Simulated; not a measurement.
# HgTe: energies, forces and stress near the listed structure

Aim: see how energy, forces, stress and gap of HgTe answer to moves of single atoms, random distortions, swapped elements, distortions that keep the symmetry, other functionals. Nothing is relaxed unless a step says so.

Program: an electronic-structure code. Level of theory: DFT PBEsol, scalar-relativistic, plane waves, PAW. These are calculated values, not measurements.

1 further run of the same task is left out (set aside as unsound or not needed).

### 1 Starting point

The structure is cubic, space group F-43m (No. 216). Conventional cell: a = 6.447 Å, b = 6.447 Å, c = 6.447 Å, α = 90.00°, β = 90.00°, γ = 90.00°. Hg (site symmetry -43m) is surrounded by 4 Te at 2.79 Å. Te (site symmetry -43m) is surrounded by 4 Hg at 2.79 Å.

Coordinates:

```
CELL_PARAMETERS angstrom
0.00000 3.22350 3.22350
3.22350 0.00000 3.22350
3.22350 3.22350 0.00000
ATOMIC_POSITIONS crystal
Hg 0.00000 0.00000 0.00000
Te 0.75000 0.75000 0.75000
```

The structure comes from the Crystallography Open Database.

### 2 Substitution of an element, cell strained: Te → Se, first probe

The change: Se takes all sites of Te, and lengths are scaled by 0.960 as a first guess of the size; strain xx, yy, zz, yz, xz, xy = -0.5, -0.5, -0.5, +0.0, +0.0, +0.0 %.

Contents of input.yaml:

```yaml
crystal:
  lattice:
    - [0.0, 3.0797989488, 3.0797989488]
    - [3.0797989488, 0.0, 3.0797989488]
    - [3.0797989488, 3.0797989488, 0.0]
  atoms:
    - { symbol: Hg, position: [0.0, 0.0, 0.0] }
    - { symbol: Se, position: [0.75, 0.75, 0.75] }
basis:
  ecutwfc: 420
kpoints:
  mp_grid: { grid: [6, 6, 6] }
hamiltonian:
  xc: pbesol
scf:
  occupations: { method: gaussian, width: 0.1 }
output:
  forces: true
  stress: true
  eigenvalues: true
```

On the command line:

```console
$ dft run input.yaml --threads 1 --pin off --max-ram 1331MiB --backend cpu --events-out ev --progress --plain --runs-dir out
```

Log, shortened:

```text
[...]
SCF converged after 6 iterations
Free energy (F): -19092.621093 eV
[...]
E sigma→0 (E₀):  -19092.620735 eV
Entropy (-TS):   -0.000716 eV (-0.358 meV/atom)
Fermi energy:    8.135422 eV
[...]
--- Forces (eV/Å), atoms counted from 1 ---
  atom   1  Hg    -0.00000000     0.00000000     0.00000000
  atom   2  Se     0.00000000    -0.00000000     0.00000000
[...]
--- Stress (GPa, compression-positive) ---
       -0.600345       0.000000      -0.000000
       -0.000000      -0.600345       0.000000
       -0.000000       0.000000      -0.600345
  P = ⅓ Tr σ = -0.6003 GPa (-6.003 kbar)
--- Band table (eV; the first three rows and the last of 16) ---
  k-point 0: bands = ["-106.2791", "-54.6895", "-54.6895", "-54.6895", "-39.3436", "-39.3436", "-39.3436", "-39.3407", "-39.3407", "-5.1198", "1.1559", "1.1559", "1.1559", "1.8430", "1.8430", "7.0301", "8.1049", "8.1049", "8.1049", "13.5775", "13.5775", "13.5775"]
[...]
```

Wall time 1.9 s (1 thread of an Arm CPU, shared host); peak memory 0.37 GiB.

### 3 Substitution of an element, cell strained: Te → Se

Changes to input.yaml since step 2:

```diff
@@ -11,3 +11,3 @@
 kpoints:
-  mp_grid: { grid: [6, 6, 6] }
+  mp_grid: { grid: [12, 12, 12] }
 hamiltonian:
```

On the command line:

```console
$ dft run input.yaml --threads 1 --pin off --max-ram 1331MiB --backend cpu --events-out ev --progress --plain --runs-dir out
```

Log, shortened:

```text
Warning: RAYON_NUM_THREADS=1 ignored (pool sized by the plan → 1); use --threads N
[...]
Pseudopotentials: kind: paw
Pseudopotential: Hg, paw, valence charge 20, recommended cutoff 420 eV (normal), Hg.paw
Pseudopotential: Se, paw, valence charge 16, recommended cutoff 420 eV (normal), Se.paw
Functional definition: PBEsol
[...]
Crystal: 2 atoms, lattice volume = 58.425 Å³
Basis set: ecut = 420 eV, 1139 PW (Γ), exchange–correlation on 60×60×60 points (8 copies of the dense FFT grid, shifted against one another)
Bands: 22, of which v1, the nominal top of the filled ones, is band 18 counted from 1 (17 counted from 0)
Symmetry: 24 space group operations
Space group: F-43m (ITA 216), of the structure as read, at distance tolerance 3.9e-5 Å
k-points: 72 of 1728 (time reversal used)
[...]
SCF iter   1: F=—  HF=-19092.630997 eV  |F-HF|=—  |Δ(HF+E_count)|=         —  Δρ=3.41e-3  dr2=1.10e-2  ethr=1.77e-3  ⟨swp⟩=5.6  Hψ=6774  notcnv=0
[...]
SCF iter   6: F=-19092.628804 eV  HF=-19092.628804 eV  |F-HF|=8.28e-8  |Δ(HF+E_count)|=   1.28e-6  Δρ=9.25e-6  dr2=3.31e-8  ethr=2.78e-10  ⟨swp⟩=6.4  Hψ=7105  notcnv=0
[...]
SCF converged after 6 iterations
Free energy (F): -19092.628804 eV
[...]
E sigma→0 (E₀):  -19092.628723 eV
Entropy (-TS):   -0.000163 eV (-0.081 meV/atom)
Fermi energy:    8.169801 eV
[...]
--- Forces (eV/Å), atoms counted from 1 ---
  atom   1  Hg    -0.00000000     0.00000000     0.00000000
  atom   2  Se     0.00000000    -0.00000000     0.00000000
[...]
--- Stress (GPa, compression-positive) ---
       -0.651389      -0.000000      -0.000000
       -0.000000      -0.651389       0.000000
       -0.000000       0.000000      -0.651389
  P = ⅓ Tr σ = -0.6514 GPa (-6.514 kbar)
--- Band table (eV; the first three rows and the last of 72) ---
  k-point 0: bands = ["-106.2798", "-54.6900", "-54.6900", "-54.6900", "-39.3547", "-39.3547", "-39.3547", "-39.3518", "-39.3518", "-5.1258", "1.1550", "1.1550", "1.1550", "1.8430", "1.8430", "7.0281", "8.1001", "8.1001", "8.1001", "13.5763", "13.5763", "13.5763"]
[...]
```

It took 6.7 s on 1 thread of an Arm CPU, shared host; peak memory 0.45 GiB.

### 4 A random distortion, cell strained

Against the listed cell: strain xx, yy, zz, yz, xz, xy = +3.8, +2.9, +3.2, +0.2, +0.4, +0.0 %; atoms moved by 0.10 Å root mean square, at most 0.10 Å.

Contents of input.yaml:

```yaml
crystal:
  lattice:
    - [0.01366764, 3.32110758, 3.332937825]
    - [3.35882253, 0.00606018, 3.340545285]
    - [3.34754028, 3.31743279, 0.01734243]
  atoms:
    - { symbol: Hg, position: [0.0190832946, -0.0005475415, 0.0053280596] }
    - { symbol: Te, position: [0.7309167054, 0.7505475415, 0.7446719404] }
basis:
  ecutwfc: 420
kpoints:
  mp_grid: { grid: [10, 10, 10] }
hamiltonian:
  xc: pbesol
scf:
  occupations: { method: gaussian, width: 0.1 }
output:
  forces: true
  stress: true
  eigenvalues: true
```

On the command line:

```console
$ dft run input.yaml --threads 1 --pin off --max-ram 1331MiB --backend cpu --events-out ev --progress --plain --runs-dir out
```

Log, shortened:

```text
Warning: RAYON_NUM_THREADS=1 ignored (pool sized by the plan → 1); use --threads N
[...]
Pseudopotentials: kind: paw
Pseudopotential: Hg, paw, valence charge 20, recommended cutoff 420 eV (normal), Hg.paw
Pseudopotential: Te, paw, valence charge 16, recommended cutoff 420 eV (normal), Te.paw
Functional definition: PBEsol
[...]
Crystal: 2 atoms, lattice volume = 73.864 Å³
Basis set: ecut = 420 eV, 1449 PW (Γ), exchange–correlation on 64×64×64 points (8 copies of the dense FFT grid, shifted against one another)
Bands: 22, of which v1, the nominal top of the filled ones, is band 18 counted from 1 (17 counted from 0)
Symmetry: 1 space group operations
Space group: P1 (ITA 1), of the structure as read, at distance tolerance 4.2e-5 Å
k-points: 504 of 1000 (time reversal used)
[...]
SCF iter   1: F=—  HF=-20569.725899 eV  |F-HF|=—  |Δ(HF+E_count)|=         —  Δρ=2.55e-3  dr2=7.94e-3  ethr=1.77e-3  ⟨swp⟩=6.0  Hψ=52047  notcnv=0
[...]
SCF iter   7: F=-20569.724335 eV  HF=-20569.724335 eV  |F-HF|=3.79e-8  |Δ(HF+E_count)|=   1.51e-7  Δρ=4.62e-6  dr2=1.79e-8  ethr=2.78e-10  ⟨swp⟩=6.6  Hψ=49255  notcnv=0
[...]
SCF converged after 7 iterations
Free energy (F): -20569.724335 eV
[...]
E sigma→0 (E₀):  -20569.724242 eV
Entropy (-TS):   -0.000187 eV (-0.093 meV/atom)
Fermi energy:    7.283480 eV
[...]
--- Forces (eV/Å), atoms counted from 1 ---
  atom   1  Hg     0.11345655    -0.39917424    -0.28920234
  atom   2  Te    -0.11345056     0.39917345     0.28920134
[...]
--- Stress (GPa, compression-positive) ---
       -1.811977      -0.663140      -1.075106
       -0.663140      -1.933383       0.351186
       -1.075106       0.351186      -1.864719
  P = ⅓ Tr σ = -1.8700 GPa (-18.700 kbar)
--- Band table (eV; the first three rows and the last of 504) ---
  k-point 0: bands = ["-107.4402", "-55.8655", "-55.8353", "-55.8137", "-29.2553", "-29.2494", "-29.2112", "-29.1898", "-29.1847", "-4.2641", "0.1633", "0.2615", "0.4635", "0.7311", "0.7560", "6.1825", "7.0795", "7.2300", "7.2869", "11.4757", "11.5589", "11.7779"]
[...]
```

Wall time 74 s (1 thread of an Arm CPU, shared host); peak memory 0.99 GiB.

### 5 Functional and cell changed: LDA

The change: strain xx, yy, zz, yz, xz, xy = -3.1, -3.1, -3.1, +0.0, +0.0, +0.0 %.

Contents of input.yaml:

```yaml
crystal:
  lattice:
    - [0.0, 3.124957605, 3.124957605]
    - [3.124957605, 0.0, 3.124957605]
    - [3.124957605, 3.124957605, 0.0]
  atoms:
    - { symbol: Hg, position: [0.0, 0.0, 0.0] }
    - { symbol: Te, position: [0.75, 0.75, 0.75] }
basis:
  ecutwfc: 420
kpoints:
  mp_grid: { grid: [12, 12, 12] }
hamiltonian:
  xc: lda
scf:
  occupations: { method: gaussian, width: 0.1 }
output:
  forces: true
  stress: true
  eigenvalues: true
  populations: true
```

On the command line:

```console
$ dft run input.yaml --threads 1 --pin off --max-ram 1331MiB --backend cpu --events-out ev --progress --plain --runs-dir out
```

Log, shortened:

```text
Warning: RAYON_NUM_THREADS=1 ignored (pool sized by the plan → 1); use --threads N
[...]
Pseudopotentials: kind: paw
Pseudopotential: Hg, paw, valence charge 20, recommended cutoff 420 eV (normal), Hg.paw
Pseudopotential: Te, paw, valence charge 16, recommended cutoff 420 eV (normal), Te.paw
Functional definition: SPW92
[...]
Crystal: 2 atoms, lattice volume = 61.033 Å³
Basis set: ecut = 420 eV, 1243 PW (Γ)
Bands: 22, of which v1, the nominal top of the filled ones, is band 18 counted from 1 (17 counted from 0)
Symmetry: 24 space group operations
Space group: F-43m (ITA 216), of the structure as read, at distance tolerance 3.9e-5 Å
k-points: 72 of 1728 (time reversal used)
[...]
SCF iter   1: F=—  HF=-20349.809221 eV  |F-HF|=—  |Δ(HF+E_count)|=         —  Δρ=4.67e-3  dr2=8.07e-3  ethr=1.77e-3  ⟨swp⟩=5.9  Hψ=7445  notcnv=0
[...]
SCF iter   6: F=-20349.806364 eV  HF=-20349.806364 eV  |F-HF|=1.75e-10  |Δ(HF+E_count)|=   2.57e-8  Δρ=2.95e-6  dr2=2.54e-9  ethr=2.78e-10  ⟨swp⟩=5.5  Hψ=6424  notcnv=0
[...]
SCF converged after 6 iterations
Free energy (F): -20349.806364 eV
[...]
E sigma→0 (E₀):  -20349.806296 eV
Entropy (-TS):   -0.000137 eV (-0.069 meV/atom)
Fermi energy:    10.186383 eV
[...]
--- Forces (eV/Å), atoms counted from 1 ---
  atom   1  Hg    -0.00000000    -0.00000000     0.00000000
  atom   2  Te     0.00000000    -0.00000000     0.00000000
[...]
--- Stress (GPa, compression-positive) ---
        5.184195       0.000000      -0.000000
       -0.000000       5.184195       0.000000
       -0.000000       0.000000       5.184195
  P = ⅓ Tr σ = 5.1842 GPa (51.842 kbar)
--- Band table (eV; the first three rows and the last of 72) ---
[... band rows left out ...]
[...]
--- Löwdin populations: 2 sites ---
  site symbol       q [e]
     0     Hg     18.9887
     1     Te     16.7327
  spilling = 0.007738 (of n_electrons = 36.000000)
```

Run time: 10 s. Hardware: 1 thread of an Arm CPU, shared host; peak memory 0.43 GiB.

Per atom:

| atom | Löwdin electrons |
| --- | --- |
| Hg1 | 18.99 |
| Te2 | 16.73 |

The Löwdin counts miss 0.28 of the 36 electrons, which the atomic orbitals do not span, so they are no charges.

### 6 A single atom displaced

What differs from the listed cell: atom 2 (Te) moved by 0.15 Å.

Contents of input.yaml:

```yaml
crystal:
  lattice:
    - [0.0, 3.2235, 3.2235]
    - [3.2235, 0.0, 3.2235]
    - [3.2235, 3.2235, 0.0]
  atoms:
    - { symbol: Hg, position: [0.0, 0.0, 0.0] }
    - { symbol: Te, position: [0.7732666356, 0.7267333644, 0.7732666356] }
basis:
  ecutwfc: 420
kpoints:
  mp_grid: { grid: [10, 10, 10] }
hamiltonian:
  xc: pbesol
scf:
  occupations: { method: gaussian, width: 0.1 }
output:
  forces: true
  stress: true
  eigenvalues: true
  populations: true
```

On the command line:

```console
$ dft run input.yaml --threads 1 --pin off --max-ram 1331MiB --backend cpu --events-out ev --progress --plain --runs-dir out
```

Log, shortened:

```text
Warning: RAYON_NUM_THREADS=1 ignored (pool sized by the plan → 1); use --threads N
[...]
Pseudopotentials: kind: paw
Pseudopotential: Hg, paw, valence charge 20, recommended cutoff 420 eV (normal), Hg.paw
Pseudopotential: Te, paw, valence charge 16, recommended cutoff 420 eV (normal), Te.paw
Functional definition: PBEsol
[...]
Crystal: 2 atoms, lattice volume = 66.990 Å³
Basis set: ecut = 420 eV, 1363 PW (Γ), exchange–correlation on 64×64×64 points (8 copies of the dense FFT grid, shifted against one another)
Bands: 22, of which v1, the nominal top of the filled ones, is band 18 counted from 1 (17 counted from 0)
Symmetry: 4 space group operations
Space group: Imm2 (ITA 44), of the structure as read, at distance tolerance 4.1e-5 Å
k-points: 171 of 1000 (time reversal used)
[...]
SCF iter   1: F=—  HF=-20569.765738 eV  |F-HF|=—  |Δ(HF+E_count)|=         —  Δρ=2.73e-3  dr2=7.78e-3  ethr=1.77e-3  ⟨swp⟩=5.9  Hψ=17696  notcnv=0
[...]
SCF iter   6: F=-20569.763698 eV  HF=-20569.763698 eV  |F-HF|=3.15e-8  |Δ(HF+E_count)|=   3.20e-7  Δρ=7.34e-6  dr2=2.46e-8  ethr=2.78e-10  ⟨swp⟩=7.0  Hψ=17089  notcnv=0
[...]
SCF converged after 6 iterations
Free energy (F): -20569.763698 eV
[...]
E sigma→0 (E₀):  -20569.763613 eV
Entropy (-TS):   -0.000172 eV (-0.086 meV/atom)
Fermi energy:    8.779108 eV
[...]
--- Forces (eV/Å), atoms counted from 1 ---
  atom   1  Hg    -0.00000000     0.57632024     0.00000000
  atom   2  Te     0.00000000    -0.57635330    -0.00000000
[...]
--- Stress (GPa, compression-positive) ---
        1.850089       0.000000       2.123934
       -0.000000       1.435777       0.000000
        2.123934       0.000000       1.850089
  P = ⅓ Tr σ = 1.7120 GPa (17.120 kbar)
--- Band table (eV; the first three rows and the last of 171) ---
[... band rows left out ...]
[...]
--- Löwdin populations: 2 sites ---
  site symbol       q [e]
     0     Hg     19.0243
     1     Te     16.7237
  spilling = 0.007000 (of n_electrons = 36.000000)
```

It took 26 s on 1 thread of an Arm CPU, shared host; peak memory 0.57 GiB.

Site by site:

| atom | Löwdin electrons |
| --- | --- |
| Hg1 | 19.02 |
| Te2 | 16.72 |

The Löwdin counts miss 0.25 of the 36 electrons, which the atomic orbitals do not span, so they are no charges.

### 7 One atom moved

The change: atom 1 (Hg) moved by 0.05 Å.

Changes to input.yaml since step 6:

```diff
@@ -6,4 +6,4 @@
   atoms:
-    - { symbol: Hg, position: [0.0, 0.0, 0.0] }
-    - { symbol: Te, position: [0.7732666356, 0.7267333644, 0.7732666356] }
+    - { symbol: Hg, position: [0.0052954863, 0.004281061, -0.0119528463] }
+    - { symbol: Te, position: [0.75, 0.75, 0.75] }
 basis:
```

On the command line:

```console
$ dft run input.yaml --threads 1 --pin off --max-ram 1331MiB --backend cpu --events-out ev --progress --plain --runs-dir out
```

Log:

```text
Warning: RAYON_NUM_THREADS=1 ignored (pool sized by the plan → 1); use --threads N
Engine: dft, aarch64-unknown-linux-gnu
Pseudopotentials: kind: paw
Pseudopotential: Hg, paw, valence charge 20, recommended cutoff 420 eV (normal), Hg.paw
Pseudopotential: Te, paw, valence charge 16, recommended cutoff 420 eV (normal), Te.paw
Functional definition: PBEsol
  exchange = pbesol_x
  correlation = pbesol_c
Crystal: 2 atoms, lattice volume = 66.990 Å³
Basis set: ecut = 420 eV, 1363 PW (Γ), exchange–correlation on 64×64×64 points (8 copies of the dense FFT grid, shifted against one another)
Bands: 22, of which v1, the nominal top of the filled ones, is band 18 counted from 1 (17 counted from 0)
Symmetry: 1 space group operations
Space group: P1 (ITA 1), of the structure as read, at distance tolerance 4.1e-5 Å
k-points: 504 of 1000 (time reversal used)
Non-local potential: Hg, projectors of the file, l = 0: 3, l = 1: 2, l = 2: 2, l = 3: 1
Non-local potential: Te, projectors of the file, l = 0: 2, l = 1: 2, l = 2: 2, l = 3: 2
PAW form: soft (Blöchl's): semilocal exchange-correlation on the pseudo side does not see the compensation charge
PAW frozen core: Hg, regenerated for the run's functional, and the local potential with it (the file was generated under x = pbe(κ = 0.804, μ = 0.2195149727645171), c = pbe(β = 0.06672455060314922))
PAW frozen core: Te, regenerated for the run's functional, and the local potential with it (the file was generated under x = pbe(κ = 0.804, μ = 0.2195149727645171), c = pbe(β = 0.06672455060314922))
PAW one-centre angular grid: Hg, 590 points (default); XC on 64 Gauss nodes
PAW one-centre angular grid: Te, 590 points (default); XC on 64 Gauss nodes
Initial density: superposition of atomic densities (neutral atoms: chi_scale 0, normalization atom), corrected by the library's trained network
Initial wavefunctions: pseudopotential atomic-orbital guess
Functional: x = pbesol(κ = 0.804, μ = 0.12345679012345678), c = pbesol(β = 0.046)
SCF iter   1: F=—  HF=-20569.805475 eV  |F-HF|=—  |Δ(HF+E_count)|=         —  Δρ=2.73e-3  dr2=7.83e-3  ethr=1.77e-3  ⟨swp⟩=6.0  Hψ=52164  notcnv=0
preconditioner: auto → none  [insulator: Δε(μ)=0.463 eV  Ē_g=10.574 eV  σ=0.100 eV  W_gap=0.62  n_scr=14 (ndim 8)  ℏωp=19.2 eV  f_vac=0.181  D(μ)=0.04/eV (n_scr^D=0)  ε∞_Penn≈4.3]
SCF iter   2: F=—  HF=-20569.803181 eV  |F-HF|=—  |Δ(HF+E_count)|=   2.29e-3  Δρ=8.35e-4  dr2=3.02e-4  ethr=2.18e-5  ⟨swp⟩=3.0  Hψ=23076  notcnv=0
SCF iter   3: F=—  HF=-20569.803392 eV  |F-HF|=—  |Δ(HF+E_count)|=   2.11e-4  Δρ=4.02e-4  dr2=6.66e-5  ethr=8.40e-7  ⟨swp⟩=2.0  Hψ=14387  notcnv=0
SCF iter   4: F=—  HF=-20569.803466 eV  |F-HF|=—  |Δ(HF+E_count)|=   7.37e-5  Δρ=1.63e-4  dr2=2.19e-5  ethr=1.85e-7  ⟨swp⟩=2.0  Hψ=15734  notcnv=0
SCF iter   5: F=—  HF=-20569.803464 eV  |F-HF|=—  |Δ(HF+E_count)|=   2.24e-6  Δρ=2.10e-5  dr2=1.82e-7  ethr=6.09e-8  ⟨swp⟩=2.0  Hψ=15121  notcnv=0
```

Wall time 68 s (1 thread of an Arm CPU, shared host).

It was stopped at the time limit.

### 8 A change within the space group

Against the listed cell: strain xx, yy, zz, yz, xz, xy = +0.1, +0.1, +0.1, +0.0, +0.0, +0.0 %.

Contents of input.yaml:

```yaml
crystal:
  lattice:
    - [0.0, 3.226433385, 3.226433385]
    - [3.226433385, 0.0, 3.226433385]
    - [3.226433385, 3.226433385, 0.0]
  atoms:
    - { symbol: Hg, position: [0.0, 0.0, 0.0] }
    - { symbol: Te, position: [0.75, 0.75, 0.75] }
basis:
  ecutwfc: 420
kpoints:
  mp_grid: { grid: [12, 12, 12] }
hamiltonian:
  xc: pbesol
scf:
  occupations: { method: gaussian, width: 0.1 }
output:
  forces: true
  stress: true
  eigenvalues: true
```

On the command line:

```console
$ dft run input.yaml --threads 1 --pin off --max-ram 1331MiB --backend cpu --events-out ev --progress --plain --runs-dir out
```

Log, shortened:

```text
Warning: RAYON_NUM_THREADS=1 ignored (pool sized by the plan → 1); use --threads N
[...]
Pseudopotentials: kind: paw
Pseudopotential: Hg, paw, valence charge 20, recommended cutoff 420 eV (normal), Hg.paw
Pseudopotential: Te, paw, valence charge 16, recommended cutoff 420 eV (normal), Te.paw
Functional definition: PBEsol
[...]
Crystal: 2 atoms, lattice volume = 67.174 Å³
Basis set: ecut = 420 eV, 1363 PW (Γ), exchange–correlation on 64×64×64 points (8 copies of the dense FFT grid, shifted against one another)
Bands: 22, of which v1, the nominal top of the filled ones, is band 18 counted from 1 (17 counted from 0)
Symmetry: 24 space group operations
Space group: F-43m (ITA 216), of the structure as read, at distance tolerance 4.1e-5 Å
k-points: 72 of 1728 (time reversal used)
[...]
SCF iter   1: F=—  HF=-20569.811099 eV  |F-HF|=—  |Δ(HF+E_count)|=         —  Δρ=2.74e-3  dr2=7.95e-3  ethr=1.77e-3  ⟨swp⟩=5.9  Hψ=7389  notcnv=0
[...]
SCF iter   6: F=-20569.809084 eV  HF=-20569.809084 eV  |F-HF|=1.01e-9  |Δ(HF+E_count)|=   3.58e-7  Δρ=3.89e-6  dr2=8.42e-9  ethr=2.78e-10  ⟨swp⟩=7.0  Hψ=7141  notcnv=0
[...]
SCF converged after 6 iterations
Free energy (F): -20569.809084 eV
[...]
E sigma→0 (E₀):  -20569.809008 eV
Entropy (-TS):   -0.000153 eV (-0.076 meV/atom)
Fermi energy:    8.730641 eV
[...]
--- Forces (eV/Å), atoms counted from 1 ---
  atom   1  Hg    -0.00000000     0.00000000     0.00000000
  atom   2  Te     0.00000000    -0.00000000    -0.00000000
[...]
--- Stress (GPa, compression-positive) ---
        1.178643      -0.000000      -0.000000
       -0.000000       1.178643       0.000000
       -0.000000       0.000000       1.178643
  P = ⅓ Tr σ = 1.1786 GPa (11.786 kbar)
--- Band table (eV; the first three rows and the last of 72) ---
  k-point 0: bands = ["-106.3002", "-54.7000", "-54.7000", "-54.7000", "-28.0326", "-28.0326", "-28.0326", "-28.0239", "-28.0239", "-3.3916", "1.2994", "1.2994", "1.2994", "1.8413", "1.8413", "7.8822", "8.6695", "8.6695", "8.6695", "12.8617", "12.8617", "12.8617"]
[...]
```

It took 8.8 s on 1 thread of an Arm CPU, shared host; peak memory 0.46 GiB.

### 9 Summary of results

| step | case | energy (meV/atom) | pressure (GPa) | largest force (eV/Å) | gap on the mesh (eV) |
| --- | --- | --- | --- | --- | --- |
| 3 | substitution of an element, cell strained: Te → Se | n/a | -0.7 | 0.00 | 0.00 |
| 4 | a random distortion, cell strained | +0.0 | -1.9 | 0.51 | 0.06 |
| 5 | functional and cell changed: LDA | n/a | 5.2 | 0.00 | 0.00 |
| 6 | a single atom displaced | -19.7 | 1.7 | 0.58 | 0.00 |
| 7 | one atom moved | timeout |  |  |  |
| 8 | a change within the space group | -42.4* | 1.2 | 0.00 | 0.00 |

Energies are counted from step 4, with the smearing taken to zero; a star marks another k mesh, which can shift energies by itself, so starred rows don't rank against the others. Other atoms or functionals have another zero of energy (n/a). A gap of 0.00 means none on the mesh at this level.

**Reading.** Among the distorted cells of the listed formula and level the largest force, 0.58 eV/Å, comes in step 6, shared by 2 atoms. Spin-orbit coupling is left out, which matters for the bands of Hg, Te.

Counted by bands, a gap of 0.03 eV stays open on the mesh in one run that reads as metallic: the smearing reaches across it.
